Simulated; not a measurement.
**GaFe3: properties at the relaxed cell**

Aim: for GaFe3, compute bands, density of states and charges and compare with the cell as listed.

Program: an electronic-structure code. Level of theory: DFT r2SCAN, scalar-relativistic, plane waves, PAW. These are calculated values, not measurements.

1 further run of the same task is left out (set aside as unsound or not needed). Runs told in other sessions of the task aren't counted.

## 1. The structure to begin with

Symmetry: Pm-3m, No. 221, cubic system. Conventional cell: a = 3.641 Å, b = 3.641 Å, c = 3.641 Å, α = 90.00°, β = 90.00°, γ = 90.00°. Ga (site symmetry m-3m) is surrounded by 12 Fe at 2.57 Å. Fe (site symmetry 4/mmm) is surrounded by 4 Ga at 2.57 Å and 8 Fe at 2.57 Å.

Structure file:

```
CELL_PARAMETERS angstrom
3.64078 0.00000 0.00000
0.00000 3.64078 0.00000
0.00000 0.00000 3.64078
ATOMIC_POSITIONS crystal
Ga 0.00000 0.00000 0.00000
Fe 0.00000 0.50000 0.50000
Fe 0.50000 0.00000 0.50000
Fe 0.50000 0.50000 0.00000
```

This cell was relaxed beforehand with the same method: volume 12.06 Å³/atom, gap on the mesh none (metal), site moments up to 2.6 μB.

## 2. Static run: bands, density of states and charges

input.yaml

```yaml
crystal:
  lattice:
    - [3.6407774934, 0.0, 0.0]
    - [0.0, 3.6407774934, 0.0]
    - [0.0, 0.0, 3.6407774934]
  atoms:
    - { symbol: Ga, position: [0.0, 0.0, 0.0], spin: -0.19 }
    - { symbol: Fe, position: [0.0, 0.5, 0.5], spin: 2.85 }
    - { symbol: Fe, position: [0.5, 0.0, 0.5], spin: 2.85 }
    - { symbol: Fe, position: [0.5, 0.5, 0.0], spin: 2.85 }
basis:
  ecutwfc: 500
kpoints:
  mp_grid: { grid: [12, 12, 12] }
  band_path:
    path:
      - [[0.0, 0.0, 0.0], [0.0, 0.5, 0.0], [0.5, 0.5, 0.0], [0.0, 0.0, 0.0], [0.5, 0.5, 0.5], [0.0, 0.5, 0.0]]
      - [[0.5, 0.5, 0.5], [0.5, 0.5, 0.0]]
    npoints: 14
hamiltonian:
  xc: r2scan
scf:
  occupations: { method: gaussian, width: 0.1 }
  n_extra_bands: 10
output:
  forces: true
  stress: true
  eigenvalues: true
  populations: true
  dos: { projected: true, de: 0.02, nscf_kmesh: { grid: [18, 18, 18] } }
  bader: true
  write_density: true
  write_potential: true
  elf: true
  volumetric_format: npy
magnetization:
  spin_polarized: true
checkpoint:
  read: start.run
  write: ck
  compress: false
  write_wavefunctions: false
  write_every: 100000
```

Launch:

```bash
> dft run input.yaml --threads 1 --pin off --max-ram 2560MiB --backend cpu --events-out ev --progress --plain --runs-dir out
```

Log:

```text
Warning: the band count 41 (scf.n_extra_bands) hosts the net moment |M| = 8.3600 μB (N_el = 61) but caps the reachable moment at 2·n_bands − N_el = 21.0000 μB, below the 42 bands that the automatic rule leaves for it — a moment growing past the seed, or the majority channel's smearing tail, pins there with fewer empty majority states than that count leaves; raise or omit scf.n_extra_bands unless the cap is intended
Warning: checkpoint.read: spin seed differs: saved 1663c15ec214…, current 1f80c7061f01…; the loaded state replaces the seed-built initial guess (but the starting_ns of a DFT+U solve that opens without the state's occupation matrices), so the run may converge into the producing seed's basin, or, where the symmetry group that follows from this deck's starting moments and starting_ns does not hold the saved magnetisation, lose that magnetisation at its first build. Where atoms have moved since the state was saved, this difference can also decide whether moments are moved with them. A self-consistent run of this deck without the state starts from its starting moments and, under a DFT+U term, its starting_ns
Warning: RAYON_NUM_THREADS=1 ignored (pool sized by the plan → 1); use --threads N
scf.n_extra_bands = 10 over 31 filled bands (N_el = 61.0): the run solves 41 bands
Engine: dft, aarch64-unknown-linux-gnu
Pseudopotentials: kind: paw
Pseudopotential: Ga, paw, valence charge 13, recommended cutoff 500 eV (meta_gga), Ga.paw
Pseudopotential: Fe, paw, valence charge 16, recommended cutoff 500 eV (meta_gga), Fe.paw
Functional definition: r2SCAN
  parameter k0 = 0.174
  parameter k1 = 0.065
  parameter a1 = 4.9479
  exchange = r2scan_x(k0 = k0, k1 = k1, a1 = a1)
  correlation = r2scan_c
Crystal: 4 atoms, lattice volume = 48.259 Å³
Basis set: ecut = 500 eV, 1237 PW (Γ), exchange–correlation on 108×108×108 points (64 copies of the dense FFT grid, shifted against one another)
Bands: 41, of which v1, the nominal top of the filled ones, is band 31 counted from 1 (30 counted from 0)
Symmetry: 48 space group operations
Space group: Pm-3m (ITA 221), of the structure as read, at distance tolerance 3.6e-5 Å
Magnetic group: BNS 221.92 (UNI 1594), of the structure as read, at distance tolerance 3.6e-5 Å
k-points: 84 of 1728
Non-local potential: Ga, projectors of the file, l = 0: 2, l = 1: 2, l = 2: 3, l = 3: 1
Non-local potential: Fe, projectors of the file, l = 0: 3, l = 1: 2, l = 2: 3, l = 3: 1
PAW form: soft (Blöchl's): semilocal exchange-correlation on the pseudo side does not see the compensation charge
PAW frozen core: Ga, regenerated for the run's functional (the file was generated under x = pbe(κ = 0.804, μ = 0.2195149727645171), c = pbe(β = 0.06672455060314922))
PAW frozen core: Fe, regenerated for the run's functional (the file was generated under x = pbe(κ = 0.804, μ = 0.2195149727645171), c = pbe(β = 0.06672455060314922))
PAW one-centre angular grid: Ga, 590 points (default); XC on 160 Gauss nodes
PAW one-centre angular grid: Fe, 590 points (default); XC on 160 Gauss nodes
Initial density: read from a saved state, or passed on in memory by an earlier SCF of this step, an earlier step, the calling program or the single point that the run made first
Stability of the state it starts from, as read at its close in the collinear treatment: not read, because the mixer in use, unlike msr1, does not test its closes by its own steps (another_mixer); its run was given moments
Starting moments: Σ|m| = 8.74 μB on 4 of 4 sites; this step starts from the density that it was given
Initial wavefunctions: pseudopotential atomic-orbital guess
Functional: x = r2scan, c = r2scan; τ floored in thin density (d = 2e-4 eV/Å³)
iter 1 solved again at ethr=1.50e-8 eV; its pass at ethr=3.10e-3 eV (dr2=9.16e-6 eV) is discarded
SCF iter   1: F=—  HF=-17248.453341 eV  |F-HF|=—  |Δ(HF+E_count)|=         —  Δρ=2.47e-7 (↑2.47e-7 ↓1.59e-7)  dr2=5.48e-11  dr2_τ=2.32e-12  dr2_m=4.51e-12  M=7.248 μB ∫|m|=8.391 μB  β_m=1.20  ethr=1.50e-8  ⟨swp⟩=3.9  Hψ=45433  notcnv=0
eigensolver tolerance schedule: the retry pair's looser diagonalisation over-reported the residual by 167101.67 of it (diagonalisation noise at 4.25 of the residual, at the tolerance the schedule requests for it); recorded, not acted on — ethr = c·dr2/N_el stays at c = 1.0e-1
preconditioner: auto → Kerker (q_TF=auto, 2.837 Å⁻¹)  [metal: Δε(μ)=0.012 eV  Ē_g=11.533 eV  σ=0.100 eV  W_gap=0.07  n_scr=18 (ndim 8)  ℏωp=32.5 eV  f_vac=0.000  D(μ)=1.59/eV (n_scr^D=6)]
spin=Collinear: Kerker preconditioning applied to the charge; magnetization (m = ρ↑ − ρ↓) channel mixes plain (no charge-response kernel on spin).
SCF iter   2: F=-17248.453341 eV  HF=-17248.453341 eV  |F-HF|=1.46e-11  |Δ(HF+E_count)|=   7.84e-8  Δρ=2.16e-7 (↑2.16e-7 ↓7.14e-8)  dr2=1.48e-11  dr2_τ=2.18e-12  dr2_m=6.68e-12  M=7.248 μB ∫|m|=8.391 μB  ethr=1.00e-12  ⟨swp⟩=9.6  Hψ=41398  notcnv=0
SCF 1 converged in 2 iterations: F = -17248.453341 eV  dr2 = 1.48e-11
this state was not tested for a lower state beside it, because the mixer in use, unlike msr1, does not test its closes by its own steps (another_mixer; see scf.mixing.algorithm and scf.lower_state_search)
NSCF: frozen V_eff on 86 k-points
NSCF: frozen V_eff on 220 k-points
SCF converged after 2 iterations
Magnetization: 7.2477 μB (34.1239 up, 26.8761 down)
Absolute magnetization: 8.3849 μB (∫|ρ↑−ρ↓|, with the PAW one-centre terms)
Spin contamination: 0.3381 ħ² per cell (⟨S²⟩ above its minimum at these occupations)
Per-site moments (μB) at R_I (Å): [(-0.17033281896836508, 1.0619476124294815), (2.592854289176899, 1.0619476124294815), (2.592854289176898, 1.0619476124294815), (2.592854289176898, 1.0619476124294815)]
Free energy (F): -17248.453341 eV
Harris-Foulkes:  -17248.453341 eV  (|F-HF|=1.46e-11)
Internal energy: -17248.445415 eV  (E = F + TS)
E sigma→0 (E₀):  -17248.449378 eV
Entropy (-TS):   -0.007926 eV (-1.981 meV/atom)
Fermi energy:    17.262437 eV
--- Per-component energies (eV) ---
  E_band       = -716.805050
  E_kinetic    = 1165.920270
  E_local      = -7936.161892  (includes V_loc(G=0)·N_el)
  E_nonlocal   = 1094.493286
  E_hartree    = 3435.901758
  E_xc         = -403.149261
  E_vxc        = -565.733643  (∫ρ·V_xc dr)
  E_paw        = -6139.442111  (= ΣΔE_a)
  E_vpaw       = -1386.872335  (= ΣTr[D̂ρ^β])
  E_aug_tail   = 0.000706  (compensation charges beyond the density's cutoff)
  E_vtau       = 39.744650  (kinetic-family band-sum trace: ∫τ·v_τ [+ j·A + Jᵃ·Aᵃ] dr)
  E_ewald      = -8464.486676
  E_core_change = -1.521495  (= ΣΔE_core)
  E_smearing   = -0.007926  (= −TS)
  E_closure    = -0.000000  (closes the sum)
  Σ components = -17248.453341   (vs F -17248.453341, Δ=0.00e0)
--- Forces (eV/Å), atoms counted from 1 ---
  atom   1  Ga     0.00000000    -0.00000000     0.00000000
  atom   2  Fe    -0.00000000    -0.00000000     0.00000000
  atom   3  Fe     0.00000000    -0.00000000    -0.00000000
  atom   4  Fe     0.00000000     0.00000000    -0.00000000
  max |Σ_I F_I| component: 1.09e-28 eV/Å
--- Stress (GPa, compression-positive) ---
       -0.000540      -0.000000       0.000000
        0.000000      -0.000540       0.000000
        0.000000       0.000000      -0.000540
  P = ⅓ Tr σ = -0.0005 GPa (-0.005 kbar)
--- Band table (eV; the first three rows and the last of 168) ---
  k-point 0 ↑: bands = ["-75.0145", "-74.9590", "-74.9590", "-39.8096", "-39.8096", "-39.8096", "-39.7302", "-39.7302", "-39.7302", "-39.4896", "-39.4896", "-39.4896", "2.1030", "2.1030", "2.1480", "2.1480", "2.1480", "6.3183", "11.3394", "12.6535", "12.6535", "12.9069", "12.9069", "12.9069", "14.6388", "14.6388", "14.6388", "15.2464", "15.2464", "15.8968", "16.5209", "16.5209", "16.5209", "17.6172", "17.6172", "17.6172", "22.6925", "24.6086", "24.6086", "28.7366", "28.7366"]
  k-point 1 ↑: bands = ["-75.0136", "-74.9598", "-74.9590", "-39.8078", "-39.8078", "-39.8073", "-39.7308", "-39.7308", "-39.7304", "-39.4924", "-39.4908", "-39.4908", "2.1047", "2.1086", "2.1485", "2.1489", "2.1489", "6.4027", "11.3789", "12.6081", "12.7032", "12.9154", "12.9154", "12.9252", "14.5889", "14.5889", "14.6161", "15.2014", "15.2456", "15.8624", "16.3128", "16.3128", "16.5210", "17.1861", "17.9447", "17.9447", "22.9260", "24.6085", "25.0037", "28.4435", "28.5512"]
  k-point 2 ↑: bands = ["-75.0112", "-74.9622", "-74.9589", "-39.8027", "-39.8027", "-39.8007", "-39.7326", "-39.7326", "-39.7309", "-39.5003", "-39.4942", "-39.4942", "2.1093", "2.1239", "2.1498", "2.1511", "2.1511", "6.6532", "11.4839", "12.4517", "12.8474", "12.9358", "12.9358", "12.9777", "14.4709", "14.4709", "14.5514", "15.0668", "15.2408", "15.7623", "15.9601", "15.9601", "16.2920", "16.5212", "18.6345", "18.6345", "23.2205", "24.6085", "26.1842", "27.8041", "27.8085"]
  k-point 83 ↓: bands = ["-71.0146", "-71.0146", "-71.0146", "-35.9412", "-35.9412", "-35.9412", "-35.8888", "-35.7024", "-35.7024", "-35.7024", "-35.5320", "-35.5320", "2.0766", "2.0766", "2.0766", "2.1980", "2.1980", "10.1884", "14.0620", "14.0620", "14.0620", "14.2548", "14.2548", "14.2548", "16.4388", "16.9362", "16.9362", "16.9362", "18.9722", "18.9722", "18.9722", "19.0334", "19.0334", "19.4820", "19.4820", "19.4820", "21.4517", "23.7089", "23.7089", "23.7089", "36.0574"]
--- Löwdin populations: 4 sites ---
  site symbol       q [e]    m [muB]
     0     Ga     14.0249    -0.4718
     1     Fe     15.4843     2.6244
     2     Fe     15.4843     2.6244
     3     Fe     15.4843     2.6244
  spilling = 0.008559 (of n_electrons = 61.000000)
--- Bader charges: 4 sites ---
  site symbol  charge [e]  shift [e]    m [muB]
     0     Ga     -0.0962     0.0003    -0.3233
     1     Fe      0.0321     0.0001     2.5237
     2     Fe      0.0321     0.0001     2.5237
     3     Fe      0.0321     0.0001     2.5237
  estimated error of the sums over rays = 2.1e-4 e
```

Run time: 2.6 min. Hardware: 1 thread of Arm Neoverse V1, shared host; peak memory 0.74 GiB.

start.run is the saved state of the run that this one goes on from.

By site:

```
atom  moment in the atom's sphere (μB)  Löwdin electrons  Bader charge (e)  Bader volume (Å³)
 Ga1                             -0.17             14.02             -0.10               13.0
 Fe2                              2.59             15.48             +0.03               11.8
 Fe3                              2.59             15.48             +0.03               11.8
 Fe4                              2.59             15.48             +0.03               11.8
```

The Löwdin counts miss 0.52 of the 61 electrons, which the atomic orbitals do not span, so they are no charges.

From bands.tsv, the levels nearest the Fermi level at the path's corners, in eV from the Fermi level:

```tsv
point	band 25 dn	band 34 up	band 26 dn	band 27 dn	band 35 up	band 28 dn	band 36 up	band 29 dn
Γ	0.01	0.35	0.01	0.01	0.35	1.23	0.35	1.23
X	-0.74	-0.74	-0.74	0.24	4.82	0.76	4.82	0.94
M	-1.08	-1.67	-0.51	-0.51	0.18	0.68	0.18	1.07
Γ	0.01	0.35	0.01	0.01	0.35	1.23	0.35	1.23
R	-0.82	-1.09	-0.33	-0.33	-1.09	-0.33	-0.34	1.71
X	-0.74	-0.74	-0.74	0.24	4.82	0.76	4.82	0.94
R	-0.82	-1.09	-0.33	-0.33	-1.09	-0.33	-0.34	1.71
M	-1.08	-1.67	-0.51	-0.51	0.18	0.68	0.18	1.07
```

States per cell in windows of 1 eV, from dos.tsv and pdos.tsv (zero at the Fermi level):

```
from  to  total  Ga 4p  Fe 4s  Fe 3d
  -8  -7   0.52   0.05   0.04   0.14
  -7  -6   0.44   0.18   0.14   0.08
  -6  -5   1.67   0.48   0.32   0.75
  -5  -4   3.51   0.50   0.24   2.65
  -4  -3   4.53   0.33   0.15   3.94
  -3  -2   7.08   0.51   0.26   6.17
  -2  -1   4.72   0.15   0.21   4.09
  -1   0   3.05   0.23   0.06   2.55
   0   1   1.88   0.28   0.09   1.42
   1   2   4.49   0.28   0.13   3.89
   2   3   2.78   0.27   0.09   2.24
   3   4   1.53   0.43   0.12   0.79
   4   5   0.96   0.32   0.17   0.27
   5   6   0.98   0.25   0.29   0.19
```

A further 35 or so states lie below the table's range.

Density in a lattice plane of the grid's cell (edges 3.64 and 3.64 Å, at 0.000 of the third edge), which holds Ga and Fe.

Values in e/Å³, 12 rows by 12 columns:
```
20.82  8.82  1.32  0.44  0.25  0.20  0.20  0.20  0.25  0.44  1.32  8.82
 2.13  1.32  0.59  0.34  0.26  0.24  0.24  0.24  0.26  0.34  0.59  1.32
 0.51  0.44  0.34  0.30  0.33  0.46  0.57  0.46  0.33  0.30  0.34  0.44
 0.25  0.25  0.26  0.33  0.82  2.70  4.28  2.70  0.82  0.33  0.26  0.25
 0.20  0.20  0.24  0.46  2.70 10.99 18.35 10.99  2.70  0.46  0.24  0.20
 0.19  0.20  0.24  0.57  4.28 18.35 31.45 18.35  4.28  0.57  0.24  0.20
 0.20  0.20  0.24  0.46  2.70 10.99 18.35 10.99  2.70  0.46  0.24  0.20
 0.25  0.25  0.26  0.33  0.82  2.70  4.28  2.70  0.82  0.33  0.26  0.25
 0.51  0.44  0.34  0.30  0.33  0.46  0.57  0.46  0.33  0.30  0.34  0.44
 2.13  1.32  0.59  0.34  0.26  0.24  0.24  0.24  0.26  0.34  0.59  1.32
20.82  8.82  1.32  0.44  0.25  0.20  0.20  0.20  0.25  0.44  1.32  8.82
52.44 20.82  2.13  0.51  0.25  0.20  0.19  0.20  0.25  0.51  2.13 20.82
```
Columns run along the first of these edges and rows up along the second, over one cell in 12 and 12 even steps from the bottom left corner. Atoms in the plane (fractional): Ga at (0.00, 0.00), Fe at (0.50, 0.50).

ELF in the same plane.

Ten even steps from ' ' (0.03) to '@' (0.87):
```
        ..::::----==----------==----::::..      
      ..::::--------------------------::::..    
  ....::::::--------::::::::::--------::::::....
::::::::::------::::..........::::------::::::::
::::::--------::..................::--------::::
------------::......::::--::::......::----------
----------::......::==++++++==::......::--------
--------::......--==**######**==--......::------
------::::....::==**##@@@@@@##**==::....::::----
------::......::==**%%@@@@@@%%**==::......::----
------::::....::==**##@@@@@@##**==::....::::----
--------::......--==**######**==--......::------
----------::......::==++++++==::......::--------
------------::......::::--::::......::----------
::::::--------::..................::--------::::
::::::::::------::::..........::::------::::::::
  ....::::::--------::::::::::--------::::::....
      ..::::--------------------------::::..    
        ..::::----==----------==----::::..      
==..    ..::::----==----------==----::::..    ..
```
Columns run along the first of these edges and rows up along the second, over one cell in 24 and 20 even steps from the bottom left corner. Atoms in the plane (fractional): Ga at (0.00, 0.00), Fe at (0.50, 0.50).

Both are smooth fields of the valence electrons: close to the nuclei they are not physical.

Spin density (up less down) in a lattice plane of the grid's cell (edges 3.64 and 3.64 Å, at 0.000 of the third edge), which holds Ga and Fe.

Ten even steps from '0' (-0.03 e/Å³) to '9' (6.07 e/Å³):
```
000000000000000000000000
000000000000000000000000
000000000000000000000000
000000000000000000000000
000000000000000000000000
000000000000000000000000
000000000011211000000000
000000000134443100000000
000000001247874210000000
000000001358985310000000
000000001247874210000000
000000000134443100000000
000000000011211000000000
000000000000000000000000
000000000000000000000000
000000000000000000000000
000000000000000000000000
000000000000000000000000
000000000000000000000000
000000000000000000000000
```
Columns run along the first of these edges and rows up along the second, over one cell in 24 and 20 even steps from the bottom left corner. Atoms in the plane (fractional): Ga at (0.00, 0.00), Fe at (0.50, 0.50).

Outside the cores ELF peaks at 0.48 beside Ga, off the lines to its neighbours, 1.3 Å from Ga.

(Continued in part 2 of 2.)
